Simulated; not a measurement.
# SiC: response to strain

Aim: deform SiC (equal xx and yy strain of +2 %) and compute stress, forces and field gradients with LAPW, PAW and all-electron datasets made for the crystal.

Program: an electronic-structure code. Level of theory: DFT PBEsol, scalar-relativistic. These are calculated values, not measurements.

### Step 1. Starting point

Symmetry: P6_3mc, No. 186, hexagonal system. The conventional cell has a = 3.076 Å, b = 3.076 Å, c = 5.048 Å, α = 90.00°, β = 90.00°, γ = 120.00°. Si (site symmetry 3m) has 4 C at 1.87 to 1.94 Å as nearest neighbours. Around C (site symmetry 3m) lie 4 Si at 1.87 to 1.94 Å.

Coordinates:

```cif
data_structure
_symmetry_space_group_name_H-M 'P 1'
_symmetry_Int_Tables_number 1
_cell_length_a 3.0760
_cell_length_b 3.0760
_cell_length_c 5.0480
_cell_angle_alpha 90.000
_cell_angle_beta 90.000
_cell_angle_gamma 120.000
_cell_volume 41.36
loop_
_atom_site_label
_atom_site_type_symbol
_atom_site_fract_x
_atom_site_fract_y
_atom_site_fract_z
_atom_site_occupancy
Si1 Si 0.33333 0.66667 0.00000 1
Si2 Si 0.66667 0.33333 0.50000 1
C1 C 0.33333 0.66667 0.38500 1
C2 C 0.66667 0.33333 0.88500 1
```

Atoms are numbered in the order of the input: Si1, Si2, C3, C4.

### Step 2. After the deformation

Space group P6_3mc before, P6_3mc after.

### Step 3. Full-potential LAPW

Input file input.yaml:

```yaml
crystal:
  lattice:
    - [3.1375181705, 0.0, 0.0]
    - [-1.5687590853, 2.7171704406, 0.0]
    - [0.0, 0.0, 5.048]
  atoms:
    - { symbol: Si, position: [0.3333333333, 0.6666666667, 0.0] }
    - { symbol: Si, position: [0.6666666667, 0.3333333333, 0.5] }
    - { symbol: C, position: [0.3333333333, 0.6666666667, 0.385] }
    - { symbol: C, position: [0.6666666667, 0.3333333333, 0.885] }
kpoints:
  mp_grid: { grid: [15, 15, 8] }
  band_path:
    path:
      - [0.0, 0.0, 0.0]
      - [0.5, 0.0, 0.0]
      - [0.3333333333, 0.3333333333, 0.0]
      - [0.0, 0.0, 0.0]
      - [0.0, 0.0, 0.5]
      - [0.5, 0.0, 0.5]
      - [0.3333333333, 0.3333333333, 0.5]
      - [0.0, 0.0, 0.5]
      - [0.5, 0.0, 0.5]
    npoints: 5
scf:
  occupations: { method: fermi_dirac, width: 0.08 }
hamiltonian:
  xc: pbesol
  pseudopotentials: { kind: all_electron, lapw: { basis_error: 0.001 } }
output:
  forces: true
  stress: true
  eigenvalues: true
```

The run is started by

```console
$ dft run input.yaml --threads 1 --pin off --max-ram 6144MiB --backend cpu --events-out ev --progress --plain --runs-dir out
```

The program printed:

```text
LAPW: plane waves up to 9.484 Å⁻¹, error target 1.0e-3 eV per atom; small_component_spin mean_spin; C in spheres of 0.894 Å, 6 of its electrons in bands, Dirac shells []; Si in spheres of 1.008 Å, 12 of its electrons in bands, Dirac shells []
Engine: dft
Pseudopotentials: kind: all_electron
Pseudopotential: Si, LAPW, valence charge 12, Koelling and Harmon's equation, gaussian nucleus
Pseudopotential: C, LAPW, valence charge 6, Koelling and Harmon's equation, gaussian nucleus
Functional definition: PBEsol
  exchange = pbesol_x
  correlation = pbesol_c
Crystal: 4 atoms, lattice volume = 43.035 Å³
Basis set: ecut = 342.6693773507652 eV, 615 PW (Γ), exchange–correlation at level 2
Bands: 22, of which v1, the nominal top of the filled ones, is band 18 counted from 1 (17 counted from 0)
Symmetry: 12 space group operations
Space group: P63mc (ITA 186), of the structure as read, at distance tolerance 3.5e-5 Å
k-points: 135 of 1800 (time reversal used)
Non-local potential: Si, projectors of the file, none
Non-local potential: C, projectors of the file, none
Initial density: superposition of atomic densities (chi_scale 0.1, normalization cell, long waves kept (reshape's long-wave potential 0.00 eV rms))
Initial wavefunctions: plane waves of lowest kinetic energy (no species holds an atomic orbital)
Functional: x = pbesol(κ = 0.804, μ = 0.12345679012345678), c = pbesol(β = 0.046)
iter 1 solved again at ethr=2.53e-2 eV; its pass at ethr=1.00e-1 eV (dr2=9.10e0 eV) is discarded
SCF iter   1: F=—  HF=-17825.619684 eV  |F-HF|=—  |Δ(HF+E_count)|=         —  Δρ=1.32e-1  dr2=9.10e0  ethr=2.53e-2  ⟨swp⟩=2.0  Hψ=20905  notcnv=0
preconditioner: auto → Resta (q_TF=auto, 2.648 Å⁻¹)  ε∞=4.3  [insulator: Δε(μ)=4.272 eV  Ē_g=12.476 eV  σ=0.080 eV  W_gap=1.00  n_scr=22 (ndim 8)  ℏωp=22.6 eV  f_vac=0.000  D(μ)=0.00/eV (n_scr^D=0)  ε∞_Penn≈4.3]
iter 2 solved again at ethr=2.36e-3 eV; its pass at ethr=2.53e-2 eV (dr2=8.50e-1 eV) is discarded
SCF iter   2: F=—  HF=-17822.326142 eV  |F-HF|=—  |Δ(HF+E_count)|=    3.29e0  Δρ=4.33e-2  dr2=8.47e-1  ethr=2.36e-3  ⟨swp⟩=2.0  Hψ=15162  notcnv=0  defer=1
SCF iter   3: F=—  HF=-17822.163138 eV  |F-HF|=—  |Δ(HF+E_count)|=         —  Δρ=2.18e-2  dr2=2.18e-1  ethr=2.35e-3  ⟨swp⟩=2.0  Hψ=7965  notcnv=0
the basis was enlarged: its passes take 307.8 KiB over the memory plan, 1 of 1 planned eigensolver slots
SCF iter   4: F=—  HF=-17822.118400 eV  |F-HF|=—  |Δ(HF+E_count)|=   4.47e-2  Δρ=2.62e-3  dr2=2.54e-3  ethr=6.05e-4  ⟨swp⟩=3.0  Hψ=8523  notcnv=0  defer=1
SCF iter   5: F=—  HF=-17822.118824 eV  |F-HF|=—  |Δ(HF+E_count)|=   4.25e-4  Δρ=6.17e-4  dr2=1.41e-4  ethr=7.05e-6  ⟨swp⟩=2.4  Hψ=7516  notcnv=0
SCF iter   6: F=—  HF=-17822.118920 eV  |F-HF|=—  |Δ(HF+E_count)|=   9.55e-5  Δρ=1.79e-4  dr2=1.49e-5  ethr=3.91e-7  ⟨swp⟩=3.0  Hψ=7929  notcnv=0
SCF iter   7: F=—  HF=-17822.118919 eV  |F-HF|=—  |Δ(HF+E_count)|=   1.02e-6  Δρ=2.38e-5  dr2=1.97e-7  ethr=4.15e-8  ⟨swp⟩=3.0  Hψ=8505  notcnv=0
SCF iter   8: F=-17822.118919 eV  HF=-17822.118919 eV  |F-HF|=6.77e-9  |Δ(HF+E_count)|=   1.77e-7  Δρ=5.07e-6  dr2=9.56e-9  ethr=5.47e-10  ⟨swp⟩=3.0  Hψ=8239  notcnv=0
SCF 1 converged in 8 iterations: F = -17822.118919 eV  dr2 = 9.56e-9
the search or the solves at the SCF's close seem to have found levels that the self-consistency loop had missed (the run counts 1). By its estimate they hold under 1e-12 electrons; where the run keeps them, the occupations were computed again with them
NSCF: frozen V_eff on 41 k-points
SCF converged after 8 iterations
Free energy (F): -17822.118919 eV
Harris-Foulkes:  -17822.118919 eV  (|F-HF|=6.77e-9)
Internal energy: -17822.118919 eV  (E = F + TS)
E sigma→0 (E₀):  -17822.118919 eV
Entropy (-TS):   -0.000000 eV (-0.000 meV/atom)
Fermi energy:    11.591481 eV
--- Per-component energies (eV) ---
  E_band       = -2377.820393
  E_kinetic    = 17847.128283
  E_xc         = -1394.714227
  E_electrostatic = -34274.532975  (all electrons and nuclei)
  E_smearing   = -0.000000  (= −TS)
  E_closure    = 0.000000  (closes the sum)
  E_atoms      = -17790.356461  (free atoms, spherical and without spin; not in F)
  Σ components = -17822.118919   (vs F -17822.118919, Δ=0.00e0)
  Basis errors (estimates in eV, not in F): energy 5.3e-4 per atom: plane waves 4.9e-4 (3.0e-4 summed), levels above the bands 3.4e-33, relativity 8.7e-9, radial functions 4.0e-5, core shells 2.0e-13; eigenvalues (radial functions only) 3.7e-6; not estimated: angular momenta, meshes, grids; target (lapw.basis_error) 1.0e-3; muffin-tin radii C 0.894 Å, Si 1.008 Å
--- Forces (eV/Å), atoms counted from 1 ---
  atom   1  Si     0.00000000    -0.00000000     0.56237760
  atom   2  Si    -0.00000000     0.00000000     0.56237760
  atom   3  C      0.00000000    -0.00000000    -0.56237171
  atom   4  C     -0.00000000     0.00000000    -0.56237171
  max |Σ_I F_I| component: 1.18e-5 eV/Å
--- Stress (GPa, compression-positive) ---
      -10.224771      -0.000000      -0.000000
       -0.000000     -10.224771       0.000000
       -0.000000       0.000000      -4.336710
  P = ⅓ Tr σ = -8.2621 GPa (-82.621 kbar)
--- Band table (eV; the first three rows and the last of 135) ---
  k-point 0: bands = ["-252.2514", "-252.2514", "-122.7029", "-122.7027", "-78.9989", "-78.9975", "-78.9808", "-78.9808", "-78.9806", "-78.9806", "-4.9684", "-1.4149", "1.9559", "8.8081", "8.8081", "10.1739", "10.1739", "10.5277", "14.3766", "16.2225", "16.5095", "16.5095"]
  k-point 1: bands = ["-252.2514", "-252.2514", "-122.7028", "-122.7027", "-78.9989", "-78.9976", "-78.9808", "-78.9808", "-78.9806", "-78.9806", "-4.8920", "-1.7425", "2.4078", "8.8524", "8.8524", "10.0930", "10.1127", "10.1127", "14.4509", "16.5042", "16.5355", "16.5355"]
  k-point 2: bands = ["-252.2514", "-252.2514", "-122.7028", "-122.7027", "-78.9987", "-78.9977", "-78.9808", "-78.9808", "-78.9806", "-78.9806", "-4.6638", "-2.4223", "3.4558", "8.9813", "8.9813", "9.0223", "9.9429", "9.9429", "14.6726", "16.6377", "16.6377", "16.6903"]
  k-point 134: bands = ["-252.2514", "-252.2514", "-122.7027", "-122.7027", "-78.9982", "-78.9982", "-78.9814", "-78.9814", "-78.9814", "-78.9814", "-0.3322", "-0.3322", "2.5691", "2.5691", "4.7594", "4.7594", "8.8048", "8.8048", "15.1824", "15.1824", "16.3819", "16.3819"]
```

Run time: 89 s. Hardware: 1 thread of Arm Neoverse V2, shared host; peak memory 0.54 GiB.

In short: pressure -8.26 GPa; gap 2.19 eV, indirect from Γ to M; largest force 0.562 eV/Å.

### Step 4. PAW on the default files

Input file input.yaml:

```yaml
crystal:
  lattice:
    - [3.1375181705, 0.0, 0.0]
    - [-1.5687590853, 2.7171704406, 0.0]
    - [0.0, 0.0, 5.048]
  atoms:
    - { symbol: Si, position: [0.3333333333, 0.6666666667, 0.0] }
    - { symbol: Si, position: [0.6666666667, 0.3333333333, 0.5] }
    - { symbol: C, position: [0.3333333333, 0.6666666667, 0.385] }
    - { symbol: C, position: [0.6666666667, 0.3333333333, 0.885] }
kpoints:
  mp_grid: { grid: [15, 15, 8] }
scf:
  occupations: { method: fermi_dirac, width: 0.08 }
hamiltonian:
  xc: pbesol
  pseudopotentials: { kind: paw }
output:
  forces: true
  stress: true
  eigenvalues: true
  efg: { contact_densities: true }
```

The run is started by

```console
$ dft run input.yaml --threads 1 --pin off --max-ram 6144MiB --backend cpu --events-out ev --progress --plain --runs-dir out
```

The program printed:

```text
Engine: dft
Pseudopotentials: kind: paw
Pseudopotential: Si, paw, valence charge 4, recommended cutoff 420 eV (normal)
Pseudopotential: C, paw, valence charge 4, recommended cutoff 420 eV (normal)
Functional definition: PBEsol
  exchange = pbesol_x
  correlation = pbesol_c
Crystal: 4 atoms, lattice volume = 43.035 Å³
Basis set: ecut = 420 eV, 833 PW (Γ), exchange–correlation on 48×48×72 points (8 copies of the dense FFT grid, shifted against one another)
Bands: 12, of which v1, the nominal top of the filled ones, is band 8 counted from 1 (7 counted from 0)
Symmetry: 12 space group operations
Space group: P63mc (ITA 186), of the structure as read, at distance tolerance 3.5e-5 Å
k-points: 135 of 1800 (time reversal used)
Non-local potential: Si, projectors of the file, l = 0: 2, l = 1: 2, l = 2: 2
Non-local potential: C, projectors of the file, l = 0: 2, l = 1: 2, l = 2: 1
PAW form: soft (Blöchl's): semilocal exchange-correlation on the pseudo side does not see the compensation charge
PAW frozen core: Si, regenerated for the run's functional, and the local potential with it (the file was generated under x = pbe(κ = 0.804, μ = 0.2195149727645171), c = pbe(β = 0.06672455060314922))
PAW frozen core: C, regenerated for the run's functional, and the local potential with it (the file was generated under x = pbe(κ = 0.804, μ = 0.2195149727645171), c = pbe(β = 0.06672455060314922))
PAW one-centre angular grid: Si, 110 points (default); XC on 64 Gauss nodes
PAW one-centre angular grid: C, 110 points (default); XC on 64 Gauss nodes
Initial density: superposition of atomic densities (neutral atoms: chi_scale 0, normalization atom), corrected by the library's trained network
Initial wavefunctions: pseudopotential atomic-orbital guess
Functional: x = pbesol(κ = 0.804, μ = 0.12345679012345678), c = pbesol(β = 0.046)
SCF iter   1: F=—  HF=-1737.333925 eV  |F-HF|=—  |Δ(HF+E_count)|=         —  Δρ=8.45e-3  dr2=3.83e-2  ethr=1.77e-3  ⟨swp⟩=5.1  Hψ=10577  notcnv=0
preconditioner: auto → none  [insulator: Δε(μ)=2.095 eV  Ē_g=11.512 eV  σ=0.080 eV  W_gap=1.00  n_scr=8 (ndim 8)  ℏωp=22.6 eV  f_vac=0.000  D(μ)=0.00/eV (n_scr^D=0)  ε∞_Penn≈4.9]
SCF iter   2: F=—  HF=-1737.323615 eV  |F-HF|=—  |Δ(HF+E_count)|=   1.03e-2  Δρ=2.54e-3  dr2=2.39e-3  ethr=2.39e-4  ⟨swp⟩=2.6  Hψ=4022  notcnv=0
SCF iter   3: F=—  HF=-1737.322950 eV  |F-HF|=—  |Δ(HF+E_count)|=   6.65e-4  Δρ=7.51e-4  dr2=1.90e-4  ethr=1.49e-5  ⟨swp⟩=2.0  Hψ=2479  notcnv=0
SCF iter   4: F=—  HF=-1737.322943 eV  |F-HF|=—  |Δ(HF+E_count)|=   7.38e-6  Δρ=1.08e-4  dr2=2.54e-6  ethr=1.19e-6  ⟨swp⟩=2.0  Hψ=2700  notcnv=0
SCF iter   5: F=—  HF=-1737.322955 eV  |F-HF|=—  |Δ(HF+E_count)|=   1.23e-5  Δρ=1.18e-5  dr2=5.09e-8  ethr=1.59e-8  ⟨swp⟩=2.3  Hψ=2748  notcnv=0
SCF iter   6: F=-1737.322955 eV  HF=-1737.322955 eV  |F-HF|=6.48e-10  |Δ(HF+E_count)|=   1.28e-8  Δρ=3.47e-6  dr2=3.16e-9  ethr=3.18e-10  ⟨swp⟩=2.1  Hψ=5908  notcnv=0
SCF 1 converged in 6 iterations: F = -1737.322955 eV  dr2 = 3.16e-9
SCF converged after 6 iterations
Free energy (F): -1737.322955 eV
Harris-Foulkes:  -1737.322955 eV  (|F-HF|=6.48e-10)
Internal energy: -1737.322955 eV  (E = F + TS)
E sigma→0 (E₀):  -1737.322955 eV
Entropy (-TS):   -0.000000 eV (-0.000 meV/atom)
Fermi energy:    10.359203 eV
--- Per-component energies (eV) ---
  E_band       = 50.124813
  E_kinetic    = 266.513821
  E_local      = -214.353128  (includes V_loc(G=0)·N_el)
  E_nonlocal   = 102.884284
  E_hartree    = 64.918580
  E_xc         = -207.882532
  E_vxc        = -216.560808  (∫ρ·V_xc dr)
  E_paw        = -1188.284576  (= ΣΔE_a)
  E_vpaw       = -18.196169  (= ΣTr[D̂ρ^β])
  E_aug_tail   = 0.000026  (compensation charges beyond the density's cutoff)
  E_ewald      = -561.224753
  E_core_change = 0.105322  (= ΣΔE_core)
  E_smearing   = -0.000000  (= −TS)
  E_closure    = 0.000000  (closes the sum)
  Σ components = -1737.322955   (vs F -1737.322955, Δ=0.00e0)
--- Forces (eV/Å), atoms counted from 1 ---
  atom   1  Si     0.00000000    -0.00000000     0.56295450
  atom   2  Si    -0.00000000     0.00000000     0.56295450
  atom   3  C      0.00000000    -0.00000000    -0.56295692
  atom   4  C     -0.00000000     0.00000000    -0.56295692
  max |Σ_I F_I| component: 4.85e-6 eV/Å
--- Stress (GPa, compression-positive) ---
      -10.195774      -0.000000       0.000000
       -0.000000     -10.195774       0.000000
        0.000000       0.000000      -4.322786
  P = ⅓ Tr σ = -8.2381 GPa (-82.381 kbar)
--- PAW observables at the nuclei: V_zz in 10²¹ V/m², potentials from the cell's mean, atoms counted from 1 ---
  atom   1  Si V_zz =    +0.992706   η = 0.0000   by run symmetry: allowed
            electrostatic potential = -1361.332522 V   contact ρ = 12758.001206 e/Å³
  atom   2  Si V_zz =    +0.992706   η = 0.0000   by run symmetry: allowed
            electrostatic potential = -1361.332522 V   contact ρ = 12758.001206 e/Å³
  atom   3  C  V_zz =    -0.060493   η = 0.0000   by run symmetry: allowed
            electrostatic potential = -417.633816 V   contact ρ = 859.867097 e/Å³
  atom   4  C  V_zz =    -0.060493   η = 0.0000   by run symmetry: allowed
            electrostatic potential = -417.633816 V   contact ρ = 859.867097 e/Å³
--- Band table (eV; the first three rows and the last of 135) ---
  k-point 0: bands = ["-6.2007", "-2.6467", "0.7240", "7.5763", "7.5763", "8.9410", "8.9410", "9.2953", "13.1409", "14.9796", "15.2795", "15.2795"]
  k-point 1: bands = ["-6.1242", "-2.9744", "1.1760", "7.6203", "7.6203", "8.8605", "8.8798", "8.8798", "13.2152", "15.2613", "15.3053", "15.3053"]
  k-point 2: bands = ["-5.8961", "-3.6543", "2.2240", "7.7491", "7.7491", "7.7894", "8.7103", "8.7103", "13.4371", "15.4072", "15.4072", "15.4516"]
  k-point 134: bands = ["-1.5637", "-1.5637", "1.3370", "1.3370", "3.5274", "3.5274", "7.5729", "7.5729", "13.9497", "13.9497", "15.1480", "15.1480"]
```

Wall time 6.7 s (1 thread of Arm Neoverse V2, shared host); peak memory 0.38 GiB.

This run gives: pressure -8.24 GPa; gap on the k mesh 2.21 eV; largest force 0.563 eV/Å; Vzz Si1 0.99 (η = 0.00), C3 -0.06 (η = 0.00) (10²¹ V/m²).

(Continued in part 2 of 2.)
